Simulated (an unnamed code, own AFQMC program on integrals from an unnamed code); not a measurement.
**Ge₂H₇ (doublet): quantum Monte Carlo beside coupled cluster at distance Ge1–H5 along a hydrogen transfer = 1.641 Å, cc-pVDZ**

Aim: compute Ge₂H₇ (doublet) with auxiliary-field quantum Monte Carlo on the same integrals as coupled cluster, and set the energies side by side.

Method: cc-pVDZ, frozen cores; program: unnamed code, Gaussian basis, and an in-house AFQMC program on its integrals; all values are calculated.

Plan: PBE (unrestricted); r2SCAN (unrestricted); CCSD(T) on UHF; PBE0 (unrestricted); B3LYP (unrestricted); wB97M-V (unrestricted); B2PLYP (unrestricted); CCSDT(Q) on UHF; CCSD(T) on UHF; CCSD(T) on UHF; PBE (unrestricted); r2SCAN (unrestricted); PBE0 (unrestricted); B3LYP (unrestricted); wB97M-V (unrestricted); B2PLYP (unrestricted); Phaseless AFQMC, CISD trial on UHF.

53 further runs of the same task are left out: 5 that didn't finish, 48 set aside as unsound or not needed.

### 1 The geometry

The geometry derives from fragments relaxed apart (PBE0/def2-TZVP) and kept rigid, so it is no stationary point. A hydrogen atom is moved between rigid fragments. No spin-orbit coupling is included. The filled d shell of Ge may be among the frozen orbitals whatever the setting's name suggests; the logs give the count.

9 atoms, charge 0, spin multiplicity 2.

Atoms are counted from 1 here; the program's logs count them from 0.

Bond lengths: Ge1–H2 1.534 Å, Ge1–H3 1.534 Å, Ge1–H4 1.534 Å, Ge1–H5 1.641 Å, H5–Ge6 1.798 Å, Ge6–H7 1.539 Å, Ge6–H8 1.539 Å, Ge6–H9 1.539 Å. Angles: H2–Ge1–H3 109.5°, H2–Ge1–H4 109.5°, H2–Ge1–H5 109.5°, H3–Ge1–H4 109.5°, H3–Ge1–H5 109.5°, H4–Ge1–H5 109.5°, Ge1–H5–Ge6 180.0°, H5–Ge6–H7 107.7°, H5–Ge6–H8 107.7°, H5–Ge6–H9 107.7°, H7–Ge6–H8 111.2°, H7–Ge6–H9 111.2°, H8–Ge6–H9 111.2°.

Coordinates:

```xyz
9
Ge2H7
Ge   -1.7181    0.0000    0.0000
H    -2.2296    1.4466    0.0000
H    -2.2296   -0.7233    1.2528
H    -2.2296   -0.7233   -1.2528
H    -0.0771    0.0000    0.0000
Ge    1.7209    0.0000    0.0000
H     2.1895   -1.4659    0.0000
H     2.1895    0.7330   -1.2695
H     2.1895    0.7330    1.2695
```

### 2 PBE (unrestricted)

in.yaml

```yaml
crystal:
  periodic: [false, false, false]
  atoms:
    - {symbol: Ge, position_ang: [-1.718131, 0.000000, 0.000000]}
    - {symbol: H, position_ang: [-2.229581, 1.446599, 0.000000]}
    - {symbol: H, position_ang: [-2.229581, -0.723300, 1.252792]}
    - {symbol: H, position_ang: [-2.229581, -0.723299, -1.252791]}
    - {symbol: H, position_ang: [-0.077131, 0.000000, 0.000000]}
    - {symbol: Ge, position_ang: [1.720869, 0.000000, 0.000000]}
    - {symbol: H, position_ang: [2.189537, -1.465915, 0.000000]}
    - {symbol: H, position_ang: [2.189537, 0.732958, -1.269519]}
    - {symbol: H, position_ang: [2.189537, 0.732957, 1.269519]}
basis:
  gaussian: {orbitals: cc-pVDZ}
magnetization: {spin_polarized: true, initial_magnetization: 1}
hamiltonian: {xc: {name: PBE}}
output: {orbitals: {seedname: orbitals}}
```

On the command line:

```sh
dft run in.yaml --threads 1 --pin off --events-out ev --progress --plain --max-ram 5632MiB --backend cpu
```

The log of the run:

```text
Functional definition: PBE
  name "PBE"
  cite "Perdew, Burke & Ernzerhof, Phys. Rev. Lett. 77, 3865 (1996) doi:10.1103/PhysRevLett.77.3865"
  parent pbe
  parameter kappa = 0.804
  parameter beta = 0.06672455060314922
  exchange = pbe_x(kappa = kappa, mu = beta*pi^2/3)
  correlation = pbe_c(beta = beta)
1156 factors; their error is unknown
mean field evaluation 1: about -113127.7212 eV, gradient 1.1e1 eV
mean field evaluation 2: about -113128.5682 eV, gradient 4.3e0 eV
mean field evaluation 4: about -113128.6874 eV, gradient 1.4e-1 eV
mean field evaluation 8: about -113128.6791 eV, gradient 1.3e-2 eV
mean field evaluation 16: about -113128.6791 eV, gradient 1.1e-5 eV
mean field -113128.67912485 eV, -4157.4022764654 hartree, gradient 1.1e-5 eV, S^2 0.751662; 0 other end points of the search recorded, 0 dependent functions left out
reference -113128.67916878 eV, -4157.4022780799 hartree; 36, 35 occupied and 53, 54 virtual orbitals, 1156 factors
Total energy: -113128.67916878 eV, -4157.4022780799 hartree
```

It took 2.6 s on 1 thread of AMD EPYC 7R13 (Zen 3), shared host; peak memory 1.6 GiB.

From the report: ⟨S²⟩ of the determinant 0.752 (pure doublet: 0.75).

### 3 r2SCAN (unrestricted)

Edit in.yaml of step 2 so:

```diff
@@ -15,3 +15,2 @@
 magnetization: {spin_polarized: true, initial_magnetization: 1}
-hamiltonian: {xc: {name: PBE}}
-output: {orbitals: {seedname: orbitals}}
+hamiltonian: {xc: {name: r2SCAN}}
```

The command is unchanged.

The log of the run:

```text
Functional definition: r2SCAN
  name "r2SCAN"
  cite "Furness, Kaplan, Ning, Perdew & Sun, J. Phys. Chem. Lett. 11, 8208 (2020) doi:10.1021/acs.jpclett.0c02405"
  cite "Furness, Kaplan, Ning, Perdew & Sun, J. Phys. Chem. Lett. 11, 9248 (2020) doi:10.1021/acs.jpclett.0c03077"
  parent r2scan
  parameter k0 = 0.174
  parameter k1 = 0.065
  parameter a1 = 4.9479
  exchange = r2scan_x(k0 = k0, k1 = k1, a1 = a1)
  correlation = r2scan_c
1156 factors; their error is unknown
mean field evaluation 1: about -113145.1842 eV, gradient 8.5e0 eV
mean field evaluation 2: about -113145.6811 eV, gradient 2.5e0 eV
mean field evaluation 4: about -113145.7123 eV, gradient 2.2e-1 eV
mean field evaluation 8: about -113145.7078 eV, gradient 2.2e-2 eV
mean field evaluation 16: about -113145.7078 eV, gradient 3.6e-5 eV
mean field -113145.70778797 eV, -4158.0280682924 hartree, gradient 3.6e-5 eV, S^2 0.755837; 0 other end points of the search recorded, 0 dependent functions left out
reference -113145.70780185 eV, -4158.0280688027 hartree; 36, 35 occupied and 53, 54 virtual orbitals, 1156 factors
Total energy: -113145.70780185 eV, -4158.0280688027 hartree
```

Wall time 6.5 s (1 thread of AMD EPYC 7R13 (Zen 3), shared host); peak memory 1.6 GiB.

From the report: ⟨S²⟩ of the determinant 0.756 (pure doublet: 0.75).

### 4 CCSD(T) on UHF

Edit in.yaml of step 3 so:

```diff
@@ -15,2 +15,2 @@
 magnetization: {spin_polarized: true, initial_magnetization: 1}
-hamiltonian: {xc: {name: r2SCAN}}
+correlation: {method: ccsd_t, electrons: outside_noble_gas, hamiltonian_folder: ham}
```

On the command line:

```sh
dft run in.yaml --threads 1 --pin off --events-out ev --progress --plain --max-ram 16896MiB --backend cuda --devices 0, --max-vram 18GiB
```

The log of the run (excerpt; [...] marks lines left out):

```text
Functional definition: HF
  name "HF"
  cite "Fock, Z. Phys. 61, 126 (1930) doi:10.1007/BF01340294"
  parent pbe
[...]
952 factors; integrals over basis functions are off by at most 1.1e-3 eV
[...]
mean field -113053.60467453 eV, -4154.6433413036 hartree, gradient 4.3e-6 eV, S^2 0.768242; 0 other end points of the search recorded, 0 dependent functions left out
28 core orbitals not correlated: weight in the atoms' cores, before any rotation towards them, 0.999 or more for the frozen orbitals, at most 0.000 for the correlated occupied ones
reference -113053.60467453 eV, -4154.6433413036 hartree; 8, 7 occupied and 53, 54 virtual orbitals, 952 factors
second order -5.87279418 eV of doubles, -0.00000000 eV of singles
cycle   1  -6.95676395 eV  change    -1.1e0 eV  update   7.7e-2
[...]
cycle   9  -7.36294593 eV  change    1.4e-5 eV  update   1.0e-5
perturbative correction -0.15640921 eV, -0.0057479326 hartree
Total energy: -113061.12402967 eV, -4154.9196725082 hartree
```

Run time: 11 s. Hardware: 1 × NVIDIA H100 80GB HBM3 with 1 thread of AMD EPYC 7R13 (Zen 3), shared host; peak host memory 1.6 GiB.

From the report: ⟨S²⟩ of the determinant 0.768 (pure doublet: 0.75); correlation -7.5194 eV; T1 0.012; largest double amplitude 0.03.

This run also writes the integrals to the folder ham.

### 5 PBE0 (unrestricted)

Edit in.yaml of step 4 so:

```diff
@@ -15,2 +15,3 @@
 magnetization: {spin_polarized: true, initial_magnetization: 1}
-correlation: {method: ccsd_t, electrons: outside_noble_gas, hamiltonian_folder: ham}
+hamiltonian: {xc: {name: PBE0}}
+output: {orbitals: {seedname: orbitals}}
```

On the command line:

```sh
dft run in.yaml --threads 1 --pin off --events-out ev --progress --plain --max-ram 5632MiB --backend cpu
```

The log of the run:

```text
Functional definition: PBE0
  name "PBE0"
  cite "Adamo & Barone, J. Chem. Phys. 110, 6158 (1999) doi:10.1063/1.478522"
  cite "Perdew, Burke & Ernzerhof, Phys. Rev. Lett. 77, 3865 (1996) doi:10.1103/PhysRevLett.77.3865"
  parent pbe
  parameter a = 0.25
  parameter kappa = 0.804
  parameter beta = 0.06672455060314922
  exchange = (1 - a)*pbe_x(kappa = kappa, mu = beta*pi^2/3) + a*exact_x
  correlation = pbe_c(beta = beta)
952 factors; integrals over basis functions are off by at most 1.1e-3 eV
mean field evaluation 1: about -113131.6524 eV, gradient 6.2e0 eV
mean field evaluation 2: about -113131.9063 eV, gradient 1.3e0 eV
mean field evaluation 4: about -113131.9481 eV, gradient 4.5e-1 eV
mean field evaluation 8: about -113131.9499 eV, gradient 1.5e-2 eV
mean field evaluation 16: about -113131.9499 eV, gradient 7.1e-5 eV
mean field -113131.94989426 eV, -4157.5224750241 hartree, gradient 7.1e-5 eV, S^2 0.753799; 0 other end points of the search recorded, 0 dependent functions left out
reference -113131.94992733 eV, -4157.5224762394 hartree; 36, 35 occupied and 53, 54 virtual orbitals, 952 factors
Total energy: -113131.94992733 eV, -4157.5224762394 hartree
```

It took 4.3 s on 1 thread of AMD EPYC 7R13 (Zen 3), shared host; peak memory 1.6 GiB.

From the report: ⟨S²⟩ of the determinant 0.754 (pure doublet: 0.75).

### 6 B3LYP (unrestricted)

Edit in.yaml of step 5 so:

```diff
@@ -15,3 +15,2 @@
 magnetization: {spin_polarized: true, initial_magnetization: 1}
-hamiltonian: {xc: {name: PBE0}}
-output: {orbitals: {seedname: orbitals}}
+hamiltonian: {xc: {name: B3LYP}}
```

The command is unchanged.

The log of the run (excerpt; [...] marks lines left out):

```text
Functional definition: B3LYP
  name "B3LYP"
  cite "Stephens, Devlin, Chabalowski & Frisch, J. Phys. Chem. 98, 11623 (1994) doi:10.1021/j100096a001"
  cite "Becke, Phys. Rev. A 38, 3098 (1988) doi:10.1103/PhysRevA.38.3098"
  cite "Lee, Yang & Parr, Phys. Rev. B 37, 785 (1988) doi:10.1103/PhysRevB.37.785"
  cite "Vosko, Wilk & Nusair, Can. J. Phys. 58, 1200 (1980) doi:10.1139/p80-159"
[...]
952 factors; integrals over basis functions are off by at most 1.1e-3 eV
[...]
mean field -113149.20491665 eV, -4158.1565854012 hartree, gradient 6.2e-5 eV, S^2 0.752451; 0 other end points of the search recorded, 0 dependent functions left out
reference -113149.20521264 eV, -4158.1565962786 hartree; 36, 35 occupied and 53, 54 virtual orbitals, 952 factors
Total energy: -113149.20521264 eV, -4158.1565962786 hartree
```

It took 4.3 s on 1 thread of AMD EPYC 7R13 (Zen 3), shared host; peak memory 1.6 GiB.

From the report: ⟨S²⟩ of the determinant 0.752 (pure doublet: 0.75).

### 7 wB97M-V (unrestricted)

Edit in.yaml of step 6 so:

```diff
@@ -15,2 +15,3 @@
 magnetization: {spin_polarized: true, initial_magnetization: 1}
-hamiltonian: {xc: {name: B3LYP}}
+hamiltonian: {xc: {name: wB97M-V}}
+output: {orbitals: {seedname: orbitals}}
```

The command is unchanged.

The log of the run (excerpt; [...] marks lines left out):

```text
Functional definition: wB97M-V
  name "wB97M-V"
  cite "Mardirossian & Head-Gordon, J. Chem. Phys. 144, 214110 (2016) doi:10.1063/1.4952647"
  cite "Becke, J. Chem. Phys. 107, 8554 (1997) doi:10.1063/1.475007"
  cite "Vydrov & Van Voorhis, J. Chem. Phys. 133, 244103 (2010) doi:10.1063/1.3521275"
  # Of w^i u^j: cxij and so on, Table III.
[...]
  gx(w, u) = 1 - cx + cx01*u + cx10*w
  gss(w, u) = css00 + css04*u^4 + css10*w + css20*w^2 + css43*w^4*u^3
  gos(w, u) = cos00 + cos10*w + (cos20 + cos21*u)*w^2 + (cos60 + cos61*u)*w^6
[...]
      + integral(e_c_pw_mod_opposite_spin*gos(b97_w_opposite, b97_u_opposite)) + vv10(b, c)
952 factors; integrals over basis functions are off by at most 1.1e-3 eV
299 factors; integrals over basis functions are off by at most 4.6e-6 eV
[...]
mean field -113139.01575395 eV, -4157.7821405785 hartree, gradient 6.6e-5 eV, S^2 0.754201; 0 other end points of the search recorded, 0 dependent functions left out
reference -113139.01580205 eV, -4157.7821423461 hartree; 36, 35 occupied and 53, 54 virtual orbitals, 952 factors
Total energy: -113139.01580205 eV, -4157.7821423461 hartree
```

Run time: 15 s. Hardware: 1 thread of AMD EPYC 7R13 (Zen 3), shared host; peak memory 1.6 GiB.

From the report: ⟨S²⟩ of the determinant 0.754 (pure doublet: 0.75).

### 8 B2PLYP (unrestricted)

Edit in.yaml of step 7 so:

```diff
@@ -15,3 +15,3 @@
 magnetization: {spin_polarized: true, initial_magnetization: 1}
-hamiltonian: {xc: {name: wB97M-V}}
-output: {orbitals: {seedname: orbitals}}
+hamiltonian: {xc: {name: B2PLYP}}
+correlation: {electrons: outside_noble_gas}
```

Launched as before.

The log of the run (excerpt; [...] marks lines left out):

```text
Functional definition: B2PLYP
  name "B2PLYP"
  cite "Grimme, J. Chem. Phys. 124, 034108 (2006) doi:10.1063/1.2148954"
  cite "Becke, Phys. Rev. A 38, 3098 (1988) doi:10.1103/PhysRevA.38.3098"
  cite "Lee, Yang & Parr, Phys. Rev. B 37, 785 (1988) doi:10.1103/PhysRevB.37.785"
[...]
952 factors; integrals over basis functions are off by at most 1.1e-3 eV
[...]
mean field -113121.00459059 eV, -4157.1202425332 hartree, gradient 7.7e-6 eV, S^2 0.757063; 0 other end points of the search recorded, 0 dependent functions left out
28 core orbitals not correlated: weight in the atoms' cores, before any rotation towards them, 0.999 or more for the frozen orbitals, at most 0.001 for the correlated occupied ones
reference -113121.00477976 eV, -4157.1202494851 hartree; 8, 7 occupied and 53, 54 virtual orbitals, 952 factors
second order -7.34420633 eV of doubles, -0.00000000 eV of singles
Total energy: -113122.98771547 eV, -4157.1931210284 hartree
```

Wall time 4.5 s (1 thread of AMD EPYC 7R13 (Zen 3), shared host); peak memory 1.6 GiB.

From the report: ⟨S²⟩ of the determinant 0.757 (pure doublet: 0.75).

### 9 CCSDT(Q) on UHF

Edit in.yaml of step 8 so:

```diff
@@ -15,3 +15,2 @@
 magnetization: {spin_polarized: true, initial_magnetization: 1}
-hamiltonian: {xc: {name: B2PLYP}}
-correlation: {electrons: outside_noble_gas}
+correlation: {method: ccsdt_q, electrons: outside_noble_gas}
```

On the command line:

```sh
dft run in.yaml --threads 1 --pin off --events-out ev --progress --plain --max-ram 16896MiB --backend cuda --devices 0, --max-vram 18GiB
```

The log of the run (excerpt; [...] marks lines left out):

```text
Functional definition: HF
  name "HF"
  cite "Fock, Z. Phys. 61, 126 (1930) doi:10.1007/BF01340294"
  parent pbe
[...]
1783 factors; integrals over basis functions are off by at most 2.3e-7 eV
[...]
mean field -113053.60490847 eV, -4154.6433499005 hartree, gradient 2.8e-6 eV, S^2 0.768242; 0 other end points of the search recorded, 0 dependent functions left out
28 core orbitals not correlated: weight in the atoms' cores, before any rotation towards them, 0.999 or more for the frozen orbitals, at most 0.000 for the correlated occupied ones
reference -113053.60490847 eV, -4154.6433499005 hartree; 8, 7 occupied and 53, 54 virtual orbitals, 1783 factors
second order -5.87286594 eV of doubles, -0.00000000 eV of singles
cycle   1  -6.95677485 eV  change    -1.1e0 eV  update   8.4e-2
[...]
cycle  14  -7.55407279 eV  change   -9.6e-7 eV  update   4.2e-7
perturbative correction -0.00489117 eV, -0.0001797472 hartree
Total energy: -113061.16387243 eV, -4154.9211367025 hartree
```

It took 28 s on 1 × NVIDIA H100 80GB HBM3 with 1 thread of AMD EPYC 7R13 (Zen 3), shared host; peak host memory 1.6 GiB.

From the report: ⟨S²⟩ of the determinant 0.768 (pure doublet: 0.75); correlation -7.5590 eV; T1 0.012; largest double amplitude 0.03.

### 10 CCSD(T) on UHF

Edit in.yaml of step 9 so:

```diff
@@ -13,4 +13,4 @@
 basis:
-  gaussian: {orbitals: cc-pVDZ}
+  gaussian: {orbitals: def2-TZVPP}
 magnetization: {spin_polarized: true, initial_magnetization: 1}
-correlation: {method: ccsdt_q, electrons: outside_noble_gas}
+correlation: {method: ccsd_t, electrons: outside_noble_gas}
```

Same command.

The log of the run (excerpt; [...] marks lines left out):

```text
Functional definition: HF
  name "HF"
  cite "Fock, Z. Phys. 61, 126 (1930) doi:10.1007/BF01340294"
  parent pbe
[...]
1163 factors; integrals over basis functions are off by at most 1.0e-3 eV
[...]
mean field -113055.50773033 eV, -4154.7132773141 hartree, gradient 2.8e-6 eV, S^2 0.769180; 0 other end points of the search recorded, 0 dependent functions left out
28 core orbitals not correlated: weight in the atoms' cores, before any rotation towards them, 0.999 or more for the frozen orbitals, at most 0.000 for the correlated occupied ones
reference -113055.50773033 eV, -4154.7132773141 hartree; 8, 7 occupied and 158, 159 virtual orbitals, 1163 factors
second order -7.27193984 eV of doubles, -0.00000000 eV of singles
cycle   1  -8.29272358 eV  change    -1.0e0 eV  update   7.7e-2
[...]
cycle   9  -8.69690970 eV  change    1.1e-5 eV  update   1.4e-5
perturbative correction -0.24086352 eV, -0.0088515711 hartree
Total energy: -113064.44550355 eV, -4155.0417344216 hartree
```

It took 9 s on 1 × NVIDIA H100 80GB HBM3 with 1 thread of AMD EPYC 7R13 (Zen 3), shared host; peak host memory 1.6 GiB.

From the report: ⟨S²⟩ of the determinant 0.769 (pure doublet: 0.75); correlation -8.9378 eV; T1 0.013; largest double amplitude 0.03.

### 11 CCSD(T) on UHF

Edit in.yaml of step 10 so:

```diff
@@ -13,3 +13,3 @@
 basis:
-  gaussian: {orbitals: def2-TZVPP}
+  gaussian: {orbitals: "def2-QZVPP.json"}
 magnetization: {spin_polarized: true, initial_magnetization: 1}
```

The command is unchanged.

The log of the run (excerpt; [...] marks lines left out):

```text
Functional definition: HF
  name "HF"
  cite "Fock, Z. Phys. 61, 126 (1930) doi:10.1007/BF01340294"
  parent pbe
[...]
2413 factors; integrals over basis functions are off by at most 1.1e-3 eV
[...]
mean field -113057.82259215 eV, -4154.7983469170 hartree, gradient 6.2e-6 eV, S^2 0.769519; 0 other end points of the search recorded, 0 dependent functions left out
28 core orbitals not correlated: weight in the atoms' cores, before any rotation towards them, 0.999 or more for the frozen orbitals, at most 0.000 for the correlated occupied ones
reference -113057.82259215 eV, -4154.7983469170 hartree; 8, 7 occupied and 352, 353 virtual orbitals, 2413 factors
second order -7.72862454 eV of doubles, -0.00000000 eV of singles
cycle   1  -8.64341591 eV  change   -9.1e-1 eV  update   7.7e-2
[...]
cycle  10  -9.04926190 eV  change    8.5e-6 eV  update   5.9e-6
perturbative correction -0.26854719 eV, -0.0098689274 hartree
Total energy: -113067.14040125 eV, -4155.1407700854 hartree
```

Run time: 44 s. Hardware: 1 × NVIDIA H100 80GB HBM3 with 1 thread of AMD EPYC 7R13 (Zen 3), shared host; peak host memory 1.8 GiB.

From the report: ⟨S²⟩ of the determinant 0.770 (pure doublet: 0.75); correlation -9.3178 eV; T1 0.013; largest double amplitude 0.03.

### 12 PBE (unrestricted)

Edit in.yaml of step 11 so:

```diff
@@ -13,4 +13,5 @@
 basis:
-  gaussian: {orbitals: "def2-QZVPP.json"}
+  gaussian: {orbitals: def2-TZVP}
 magnetization: {spin_polarized: true, initial_magnetization: 1}
-correlation: {method: ccsd_t, electrons: outside_noble_gas}
+hamiltonian: {xc: {name: PBE}}
+output: {orbitals: {seedname: orbitals}}
```

The command is unchanged.

The log of the run:

```text
Functional definition: PBE
  name "PBE"
  cite "Perdew, Burke & Ernzerhof, Phys. Rev. Lett. 77, 3865 (1996) doi:10.1103/PhysRevLett.77.3865"
  parent pbe
  parameter kappa = 0.804
  parameter beta = 0.06672455060314922
  exchange = pbe_x(kappa = kappa, mu = beta*pi^2/3)
  correlation = pbe_c(beta = beta)
1024 factors; their error is unknown
mean field evaluation 1: about -113129.0600 eV, gradient 2.4e1 eV
mean field evaluation 2: about -113129.6681 eV, gradient 2.7e1 eV
mean field evaluation 4: about -113130.6284 eV, gradient 4.7e-1 eV
mean field evaluation 8: about -113130.6059 eV, gradient 5.1e-2 eV
mean field evaluation 16: about -113130.6059 eV, gradient 1.6e-5 eV
mean field -113130.60591133 eV, -4157.4730845626 hartree, gradient 1.6e-5 eV, S^2 0.751916; 0 other end points of the search recorded, 0 dependent functions left out
reference -113130.60595717 eV, -4157.4730862473 hartree; 36, 35 occupied and 102, 103 virtual orbitals, 1024 factors
Total energy: -113130.60595717 eV, -4157.4730862473 hartree
```

Wall time 3 s (1 × NVIDIA H100 80GB HBM3 with 1 thread of AMD EPYC 7R13 (Zen 3), shared host); peak host memory 1.6 GiB.

From the report: ⟨S²⟩ of the determinant 0.752 (pure doublet: 0.75).

### 13 r2SCAN (unrestricted)

Edit in.yaml of step 12 so:

```diff
@@ -15,3 +15,2 @@
 magnetization: {spin_polarized: true, initial_magnetization: 1}
-hamiltonian: {xc: {name: PBE}}
-output: {orbitals: {seedname: orbitals}}
+hamiltonian: {xc: {name: r2SCAN}}
```

The command is unchanged.

The log of the run:

```text
Functional definition: r2SCAN
  name "r2SCAN"
  cite "Furness, Kaplan, Ning, Perdew & Sun, J. Phys. Chem. Lett. 11, 8208 (2020) doi:10.1021/acs.jpclett.0c02405"
  cite "Furness, Kaplan, Ning, Perdew & Sun, J. Phys. Chem. Lett. 11, 9248 (2020) doi:10.1021/acs.jpclett.0c03077"
  parent r2scan
  parameter k0 = 0.174
  parameter k1 = 0.065
  parameter a1 = 4.9479
  exchange = r2scan_x(k0 = k0, k1 = k1, a1 = a1)
  correlation = r2scan_c
1024 factors; their error is unknown
mean field evaluation 1: about -113146.8321 eV, gradient 1.8e1 eV
mean field evaluation 2: about -113147.3030 eV, gradient 1.8e1 eV
mean field evaluation 4: about -113147.6968 eV, gradient 4.7e-1 eV
mean field evaluation 8: about -113147.6805 eV, gradient 6.6e-2 eV
mean field evaluation 16: about -113147.6805 eV, gradient 4.7e-5 eV
mean field -113147.68048202 eV, -4158.1005634620 hartree, gradient 4.7e-5 eV, S^2 0.756299; 0 other end points of the search recorded, 0 dependent functions left out
reference -113147.68049713 eV, -4158.1005640171 hartree; 36, 35 occupied and 102, 103 virtual orbitals, 1024 factors
Total energy: -113147.68049713 eV, -4158.1005640171 hartree
```

It took 3.3 s on 1 × NVIDIA H100 80GB HBM3 with 1 thread of AMD EPYC 7R13 (Zen 3), shared host; peak host memory 1.6 GiB.

From the report: ⟨S²⟩ of the determinant 0.756 (pure doublet: 0.75).

[end of part 1 of 2]
